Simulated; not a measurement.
Predict the output of the script below (unnamed code's Python interface).

Input file `input.yaml`:
```yaml
crystal:
  lattice:
    - [7.41229, 0.0, 0.0]
    - [0.0, 7.41229, 0.0]
    - [0.0, 0.0, 4.474303]
  atoms:
    - { symbol: Ca, position: [0.677231, 0.177231, 0.5] }
    - { symbol: Ca, position: [0.322769, 0.822769, 0.5] }
    - { symbol: Ca, position: [0.177231, 0.322769, 0.5] }
    - { symbol: Ca, position: [0.822769, 0.677231, 0.5] }
    - { symbol: Sn, position: [0.5, 0.5, 0.0] }
    - { symbol: Sn, position: [0.0, 0.0, 0.0] }
    - { symbol: Ge, position: [0.118289, 0.618289, 0.0] }
    - { symbol: Ge, position: [0.881711, 0.381711, 0.0] }
    - { symbol: Ge, position: [0.618289, 0.881711, 0.0] }
    - { symbol: Ge, position: [0.381711, 0.118289, 0.0] }
kpoints:
  mp_grid: { grid: [3, 3, 5] }
hamiltonian:
  xc: pbesol
scf:
  occupations: { method: gaussian, width: 0.05 }
basis:
  ecutwfc: "19 Ha"
output:
  stress: true
  eigenvalues: true
```

Script `ca2snge2.py`:
```python
'''Turn an input file for Ca2SnGe2 into a chain of calls.'''

import dft

calculation = dft.Calculation.from_yaml('input.yaml')
print(calculation.to_python())
```

Running `python ca2snge2.py` prints:
```text
(
    az.Lattice.of(((7.41229, 0.0, 0.0), (0.0, 7.41229, 0.0), (0.0, 0.0, 4.474303)))
    .atom("Ca", (0.677231, 0.177231, 0.5))
    .atom("Ca", (0.322769, 0.822769, 0.5))
    .atom("Ca", (0.177231, 0.322769, 0.5))
    .atom("Ca", (0.822769, 0.677231, 0.5))
    .atom("Sn", (0.5, 0.5, 0.0))
    .atom("Sn", (0.0, 0.0, 0.0))
    .atom("Ge", (0.118289, 0.618289, 0.0))
    .atom("Ge", (0.881711, 0.381711, 0.0))
    .atom("Ge", (0.618289, 0.881711, 0.0))
    .atom("Ge", (0.381711, 0.118289, 0.0))
    .calculation()
    .basis(cutoff=517.016338673772)
    .kpoints(3, 3, 5)
    .functional("pbesol")
    .occupations(method="gaussian", width=0.05)
    .stress()
    .band_table(publish=True)
)
```

The input is only written out: it wasn't run, and its settings aren't tested. The structure comes from a database and needn't be a stable phase.

The run behind this (10 atoms in its input) took 0.3 s (wall time) on one thread of AMD EPYC 9R14 (Zen 4). The host was shared, so the time is rough. The program was a development build.
